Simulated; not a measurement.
# SnSb: response to strain

SnSb is deformed so: zz strain of +1 %. What stress and forces result, by LAPW, PAW and all-electron datasets made for the crystal?

Computed with an electronic-structure code (DFT LDA, scalar-relativistic, unless a step's input says otherwise).

### Step 1. The structure to begin with

The structure is cubic, space group Fm-3m (No. 225). The conventional cell has a = 6.130 Å, b = 6.130 Å, c = 6.130 Å, α = 90.00°, β = 90.00°, γ = 90.00°. Around Sn (site symmetry m-3m) lie 6 Sb at 3.06 Å. Around Sb (site symmetry m-3m) lie 6 Sn at 3.06 Å.

As a file:

```xyz
2
Lattice="0.0000 3.0650 3.0650 3.0650 0.0000 3.0650 3.0650 3.0650 0.0000" Properties=species:S:1:pos:R:3 pbc="T T T"
Sn    0.0000    0.0000    0.0000
Sb    3.0650    3.0650    3.0650
```

Atoms are numbered in the order of the input: Sn1, Sb2.

### Step 2. The deformed structure

Space group Fm-3m before, I4/mmm after.

### Step 3. All-electron LAPW

input.yaml

```yaml
crystal:
  lattice:
    - [0.0, 3.065, 3.09565]
    - [3.065, 0.0, 3.09565]
    - [3.065, 3.065, 0.0]
  atoms:
    - { symbol: Sn, position: [0.0, 0.0, 0.0] }
    - { symbol: Sb, position: [0.5, 0.5, 0.5] }
kpoints:
  mp_grid: { grid: [9, 9, 9] }
  band_path:
    path:
      - [0.0, 0.0, 0.0]
      - [0.0, 0.5, 0.5]
      - [0.25, 0.75, 0.5]
      - [0.0, 0.5, 0.0]
      - [0.0, 0.0, 0.0]
      - [0.5, 0.5, 0.0]
      - [0.3725370062, 0.6274629938, 0.0]
      - [-0.3725370062, 0.3725370062, 0.0]
      - [0.0, 0.0, 0.0]
    npoints: 5
scf:
  occupations: { method: fermi_dirac, width: 0.03 }
hamiltonian:
  xc: lda
  pseudopotentials: { kind: all_electron, lapw: { basis_error: 0.001 } }
output:
  forces: true
  stress: true
  eigenvalues: true
```

The run is started by

```
dft run input.yaml --threads 1 --pin off --max-ram 3072MiB --backend cpu --events-out ev --progress --plain --runs-dir out
```

What it wrote:

```text
LAPW: plane waves up to 7.294 Å⁻¹, error target 1.0e-3 eV per atom; small_component_spin mean_spin; Sn in spheres of 1.539 Å, 22 of its electrons in bands, Dirac shells []; Sb in spheres of 1.526 Å, 23 of its electrons in bands, Dirac shells []
Engine: dft
Pseudopotentials: kind: all_electron
Pseudopotential: Sn, LAPW, valence charge 22, Koelling and Harmon's equation, gaussian nucleus
Pseudopotential: Sb, LAPW, valence charge 23, Koelling and Harmon's equation, gaussian nucleus
Functional definition: SPW92
  exchange = slater_x
  correlation = pw_c
Crystal: 2 atoms, lattice volume = 58.162 Å³
Basis set: ecut = 202.70116153004784 eV, 363 PW (Γ), exchange–correlation at level 2
Bands: 27, of which v1, the nominal top of the filled ones, is band 23 counted from 1 (22 counted from 0)
Symmetry: 16 space group operations
Space group: I4/mmm (ITA 139), of the structure as read, at distance tolerance 3.9e-5 Å
k-points: 75 of 729
Non-local potential: Sn, projectors of the file, none
Non-local potential: Sb, projectors of the file, none
Initial density: superposition of atomic densities (chi_scale 0.1, normalization cell, long waves kept (reshape's long-wave potential 0.00 eV rms))
Initial wavefunctions: plane waves of lowest kinetic energy (no species holds an atomic orbital)
Functional: x = slater, c = lda
iter 1 solved again at ethr=1.58e-4 eV; its pass at ethr=1.00e-1 eV (dr2=7.11e-2 eV) is discarded
SCF iter   1: F=—  HF=-344164.645298 eV  |F-HF|=—  |Δ(HF+E_count)|=         —  Δρ=1.03e-2  dr2=7.15e-2  ethr=1.58e-4  ⟨swp⟩=3.0  Hψ=13461  notcnv=0
preconditioner: auto → Kerker (q_TF=auto, 2.614 Å⁻¹)  [metal: Δε(μ)=0.009 eV  Ē_g=17.279 eV  σ=0.030 eV  W_gap=0.08  n_scr=14 (ndim 8)  ℏωp=21.2 eV  f_vac=0.008  D(μ)=1.97/eV (n_scr^D=14)]
SCF iter   2: F=—  HF=-344164.619435 eV  |F-HF|=—  |Δ(HF+E_count)|=   2.59e-2  Δρ=6.67e-3  dr2=3.19e-2  ethr=1.58e-4  ⟨swp⟩=2.0  Hψ=6397  notcnv=0
SCF iter   3: F=—  HF=-344164.616440 eV  |F-HF|=—  |Δ(HF+E_count)|=   2.99e-3  Δρ=3.48e-3  dr2=1.06e-2  ethr=7.09e-5  ⟨swp⟩=2.0  Hψ=6078  notcnv=0
SCF iter   4: F=—  HF=-344164.615360 eV  |F-HF|=—  |Δ(HF+E_count)|=   1.08e-3  Δρ=1.24e-3  dr2=1.71e-3  ethr=2.35e-5  ⟨swp⟩=2.0  Hψ=6081  notcnv=0
iter 5 solved again at ethr=3.70e-7 eV; its pass at ethr=3.81e-6 eV (dr2=1.67e-4 eV) is discarded
SCF iter   5: F=—  HF=-344164.615059 eV  |F-HF|=—  |Δ(HF+E_count)|=   3.01e-4  Δρ=4.10e-4  dr2=1.67e-4  ethr=3.70e-7  ⟨swp⟩=2.0  Hψ=10254  notcnv=0
SCF iter   6: F=—  HF=-344164.614998 eV  |F-HF|=—  |Δ(HF+E_count)|=   6.10e-5  Δρ=2.58e-4  dr2=4.66e-5  ethr=3.70e-7  ⟨swp⟩=2.0  Hψ=6080  notcnv=0
SCF iter   7: F=—  HF=-344164.615003 eV  |F-HF|=—  |Δ(HF+E_count)|=   4.56e-6  Δρ=8.43e-5  dr2=5.86e-6  ethr=1.04e-7  ⟨swp⟩=2.0  Hψ=6078  notcnv=0
SCF iter   8: F=—  HF=-344164.615004 eV  |F-HF|=—  |Δ(HF+E_count)|=   8.90e-7  Δρ=1.87e-5  dr2=3.65e-7  ethr=1.30e-8  ⟨swp⟩=2.0  Hψ=6078  notcnv=0
SCF iter   9: F=-344164.615004 eV  HF=-344164.615004 eV  |F-HF|=1.48e-8  |Δ(HF+E_count)|=   6.36e-8  Δρ=7.09e-6  dr2=5.02e-8  ethr=8.10e-10  ⟨swp⟩=2.0  Hψ=6078  notcnv=0
SCF 1 converged in 9 iterations: F = -344164.615004 eV  dr2 = 5.02e-8
NSCF: frozen V_eff on 41 k-points
SCF converged after 9 iterations
Free energy (F): -344164.615004 eV
Harris-Foulkes:  -344164.615004 eV  (|F-HF|=1.48e-8)
Internal energy: -344164.609787 eV  (E = F + TS)
E sigma→0 (E₀):  -344164.612395 eV
Entropy (-TS):   -0.005217 eV (-2.609 meV/atom)
Fermi energy:    12.298214 eV
--- Per-component energies (eV) ---
  E_band       = -1620.901517
  E_kinetic    = 362247.325198
  E_xc         = -8844.366458
  E_electrostatic = -697567.568527  (all electrons and nuclei)
  E_smearing   = -0.005217  (= −TS)
  E_closure    = 0.000000  (closes the sum)
  E_atoms      = -344155.325051  (free atoms, spherical and without spin; not in F)
  Σ components = -344164.615004   (vs F -344164.615004, Δ=0.00e0)
  Basis errors (estimates in eV, not in F): energy 3.2e-4 per atom: plane waves 3.1e-4 (1.7e-4 summed), levels above the bands 2.3e-83, relativity 2.1e-9, radial functions 6.9e-6, core shells 2.0e-9; eigenvalues (radial functions only) 1.2e-6; not estimated: angular momenta, meshes, grids; target (lapw.basis_error) 1.0e-3; muffin-tin radii Sn 1.539 Å, Sb 1.526 Å
--- Forces (eV/Å), atoms counted from 1 ---
  atom   1  Sn     0.00000000     0.00000000     0.00000000
  atom   2  Sb     0.00000000     0.00000000    -0.00000000
  max |Σ_I F_I| component: 9.86e-31 eV/Å
--- Stress (GPa, compression-positive) ---
       -2.720432       0.000000       0.000000
        0.000000      -2.720432       0.000000
        0.000000       0.000000      -3.367115
  P = ⅓ Tr σ = -2.9360 GPa (-29.360 kbar)
--- Band table (eV; the first three rows and the last of 75) ---
  k-point 0: bands = ["-131.1411", "-116.5951", "-84.2669", "-84.2669", "-84.2631", "-72.5135", "-72.5123", "-72.5123", "-16.3231", "-16.3164", "-16.3088", "-16.3044", "-16.3044", "-8.9530", "-8.9515", "-8.9405", "-8.9393", "-8.9393", "0.6478", "9.6681", "11.5148", "11.5148", "11.6505", "16.6282", "16.9134", "16.9134", "17.8203"]
  k-point 1: bands = ["-131.1411", "-116.5951", "-84.2669", "-84.2669", "-84.2631", "-72.5135", "-72.5123", "-72.5123", "-16.3228", "-16.3161", "-16.3084", "-16.3041", "-16.3040", "-8.9545", "-8.9528", "-8.9400", "-8.9388", "-8.9385", "0.7846", "8.7630", "11.5418", "11.6186", "12.1781", "16.0498", "16.2730", "16.3763", "17.6853"]
  k-point 2: bands = ["-131.1411", "-116.5951", "-84.2669", "-84.2669", "-84.2631", "-72.5135", "-72.5123", "-72.5123", "-16.3221", "-16.3155", "-16.3076", "-16.3035", "-16.3031", "-8.9584", "-8.9563", "-8.9394", "-8.9368", "-8.9362", "1.1901", "7.2459", "11.6433", "11.6932", "12.8409", "14.9925", "15.1511", "15.4432", "18.0382"]
  k-point 74: bands = ["-131.1411", "-116.5951", "-84.2669", "-84.2669", "-84.2631", "-72.5135", "-72.5123", "-72.5123", "-16.3206", "-16.3174", "-16.3100", "-16.2991", "-16.2989", "-8.9774", "-8.9492", "-8.9446", "-8.9262", "-8.9258", "3.1438", "6.3282", "7.3973", "9.6437", "9.8693", "15.4031", "18.3771", "18.6201", "20.8260"]
```

It took 27 s on 1 thread of Arm Neoverse V2, shared host; peak memory 0.42 GiB.

In short: pressure -2.94 GPa; no gap.

### Step 4. PAW on the default files

input.yaml

```yaml
crystal:
  lattice:
    - [0.0, 3.065, 3.09565]
    - [3.065, 0.0, 3.09565]
    - [3.065, 3.065, 0.0]
  atoms:
    - { symbol: Sn, position: [0.0, 0.0, 0.0] }
    - { symbol: Sb, position: [0.5, 0.5, 0.5] }
kpoints:
  mp_grid: { grid: [9, 9, 9] }
scf:
  occupations: { method: fermi_dirac, width: 0.03 }
hamiltonian:
  xc: lda
  pseudopotentials: { kind: paw }
output:
  forces: true
  stress: true
  eigenvalues: true
  efg: { contact_densities: true }
```

The run is started by

```
dft run input.yaml --threads 1 --pin off --max-ram 3072MiB --backend cpu --events-out ev --progress --plain --runs-dir out
```

What it wrote:

```text
Sn, Sb: output.efg is read without spin–orbit coupling, which moves field gradients at and beside such atoms by some per cent and up to a factor of two; PAW files take it under magnetization.noncollinear and magnetization.spin_orbit
[... 1 set-up line as earlier in the session ...]
Pseudopotentials: kind: paw
Pseudopotential: Sn, paw, valence charge 14, recommended cutoff 420 eV (normal)
Pseudopotential: Sb, paw, valence charge 15, recommended cutoff 420 eV (normal)
[... 3 set-up lines as earlier in the session ...]
Crystal: 2 atoms, lattice volume = 58.162 Å³
Basis set: ecut = 420 eV, 1139 PW (Γ)
Bands: 19, of which v1, the nominal top of the filled ones, is band 15 counted from 1 (14 counted from 0)
[... 2 set-up lines as earlier in the session ...]
k-points: 75 of 729
Non-local potential: Sn, projectors of the file, l = 0: 2, l = 1: 2, l = 2: 2, l = 3: 2
Non-local potential: Sb, projectors of the file, l = 0: 2, l = 1: 2, l = 2: 2, l = 3: 2
PAW form: soft (Blöchl's): semilocal exchange-correlation on the pseudo side does not see the compensation charge
PAW frozen core: Sn, regenerated for the run's functional, and the local potential with it (the file was generated under x = pbe(κ = 0.804, μ = 0.2195149727645171), c = pbe(β = 0.06672455060314922))
PAW frozen core: Sb, regenerated for the run's functional, and the local potential with it (the file was generated under x = pbe(κ = 0.804, μ = 0.2195149727645171), c = pbe(β = 0.06672455060314922))
PAW one-centre angular grid: Sn, 590 points (default); XC on 64 Gauss nodes
PAW one-centre angular grid: Sb, 590 points (default); XC on 64 Gauss nodes
Initial density: superposition of atomic densities (neutral atoms: chi_scale 0, normalization atom), corrected by the library's trained network
Initial wavefunctions: pseudopotential atomic-orbital guess
[... 1 set-up line as earlier in the session ...]
SCF iter   1: F=—  HF=-12215.361015 eV  |F-HF|=—  |Δ(HF+E_count)|=         —  Δρ=6.28e-3  dr2=9.51e-3  ethr=1.77e-3  ⟨swp⟩=6.6  Hψ=7660  notcnv=0
preconditioner: auto → Kerker (q_TF=auto, 2.430 Å⁻¹)  [metal: Δε(μ)=0.049 eV  Ē_g=17.463 eV  σ=0.030 eV  W_gap=0.35  n_scr=14 (ndim 8)  ℏωp=21.2 eV  f_vac=0.000  D(μ)=1.80/eV (n_scr^D=14)]
SCF iter   2: F=—  HF=-12215.355786 eV  |F-HF|=—  |Δ(HF+E_count)|=   5.23e-3  Δρ=3.32e-3  dr2=2.78e-3  ethr=3.28e-5  ⟨swp⟩=2.7  Hψ=2882  notcnv=0  defer=7
SCF iter   3: F=—  HF=-12215.354844 eV  |F-HF|=—  |Δ(HF+E_count)|=   9.42e-4  Δρ=3.73e-4  dr2=9.64e-5  ethr=9.57e-6  ⟨swp⟩=2.0  Hψ=2176  notcnv=0  defer=7
SCF iter   4: F=—  HF=-12215.354807 eV  |F-HF|=—  |Δ(HF+E_count)|=   3.67e-5  Δρ=1.99e-4  dr2=1.89e-5  ethr=3.33e-7  ⟨swp⟩=2.0  Hψ=2510  notcnv=0  defer=7
SCF iter   5: F=—  HF=-12215.354801 eV  |F-HF|=—  |Δ(HF+E_count)|=   6.11e-6  Δρ=3.53e-5  dr2=1.13e-6  ethr=6.51e-8  ⟨swp⟩=2.8  Hψ=2547  notcnv=0  defer=7
SCF iter   6: F=—  HF=-12215.354800 eV  |F-HF|=—  |Δ(HF+E_count)|=   4.96e-7  Δρ=1.43e-5  dr2=1.39e-7  ethr=3.91e-9  ⟨swp⟩=2.6  Hψ=2170  notcnv=0  defer=7
SCF iter   7: F=-12215.354800 eV  HF=-12215.354800 eV  |F-HF|=1.46e-8  |Δ(HF+E_count)|=   4.39e-8  Δρ=6.36e-6  dr2=1.53e-8  ethr=3.45e-10  ⟨swp⟩=6.0  Hψ=6743  notcnv=0
SCF 1 converged in 7 iterations: F = -12215.354800 eV  dr2 = 1.53e-8
SCF converged after 7 iterations
Free energy (F): -12215.354800 eV
Harris-Foulkes:  -12215.354800 eV  (|F-HF|=1.46e-8)
Internal energy: -12215.349584 eV  (E = F + TS)
E sigma→0 (E₀):  -12215.352192 eV
Entropy (-TS):   -0.005216 eV (-2.608 meV/atom)
Fermi energy:    9.549974 eV
--- Per-component energies (eV) ---
  E_band       = -264.813619
  E_kinetic    = 395.831178
  E_local      = -2481.276180  (includes V_loc(G=0)·N_el)
  E_nonlocal   = 338.441339
  E_hartree    = 1264.182034
  E_xc         = -516.933089
  E_vxc        = -195.979361  (∫ρ·V_xc dr)
  E_paw        = -8421.299641  (= ΣΔE_a)
  E_vpaw       = -850.201534  (= ΣTr[D̂ρ^β])
  E_aug_tail   = -0.000002  (compensation charges beyond the density's cutoff)
  E_ewald      = -2795.278945
  E_core_change = 0.983722  (= ΣΔE_core)
  E_smearing   = -0.005216  (= −TS)
  E_closure    = 0.000000  (closes the sum)
  Σ components = -12215.354800   (vs F -12215.354800, Δ=0.00e0)
--- Forces (eV/Å), atoms counted from 1 ---
  atom   1  Sn     0.00000000     0.00000000     0.00000000
  atom   2  Sb     0.00000000     0.00000000     0.00000000
  max |Σ_I F_I| component: 5.05e-29 eV/Å
--- Stress (GPa, compression-positive) ---
       -2.743369       0.000000       0.000000
        0.000000      -2.743369      -0.000000
        0.000000      -0.000000      -3.389707
  P = ⅓ Tr σ = -2.9588 GPa (-29.588 kbar)
--- PAW observables at the nuclei: V_zz in 10²¹ V/m², potentials from the cell's mean, atoms counted from 1 ---
  atom   1  Sn V_zz =    +0.692942   η = 0.0000   by run symmetry: allowed
            electrostatic potential = -8173.160216 V   contact ρ = 1231491.764445 e/Å³
  atom   2  Sb V_zz =    -0.819010   η = 0.0000   by run symmetry: allowed
            electrostatic potential = -8409.930408 V   contact ρ = 1344764.677387 e/Å³
--- Band table (eV; the first three rows and the last of 75) ---
  k-point 0: bands = ["-19.0928", "-19.0856", "-19.0788", "-19.0739", "-19.0739", "-11.7154", "-11.7140", "-11.7033", "-11.7021", "-11.7021", "-2.1005", "6.9174", "8.7674", "8.7674", "8.9033", "13.8819", "14.1670", "14.1670", "15.0698"]
  k-point 1: bands = ["-19.0925", "-19.0853", "-19.0784", "-19.0737", "-19.0736", "-11.7168", "-11.7152", "-11.7027", "-11.7017", "-11.7013", "-1.9636", "6.0136", "8.7942", "8.8712", "9.4292", "13.3025", "13.5258", "13.6293", "14.9365"]
  k-point 2: bands = ["-19.0918", "-19.0847", "-19.0775", "-19.0731", "-19.0726", "-11.7207", "-11.7187", "-11.7021", "-11.6996", "-11.6991", "-1.5580", "4.4975", "8.8956", "8.9455", "10.0911", "12.2445", "12.4030", "12.6953", "15.2902"]
  k-point 74: bands = ["-19.0903", "-19.0865", "-19.0800", "-19.0687", "-19.0685", "-11.7397", "-11.7116", "-11.7074", "-11.6891", "-11.6887", "0.3954", "3.5798", "4.6501", "6.8962", "7.1215", "12.6541", "15.6298", "15.8733", "18.0806"]
```

Wall time 6.4 s (1 thread of Arm Neoverse V2, shared host); peak memory 0.41 GiB.

In short: pressure -2.96 GPa; no gap; Vzz Sn1 0.69 (η = 0.00), Sb2 -0.82 (η = 0.00) (10²¹ V/m²).

[end of part 1 of 2]
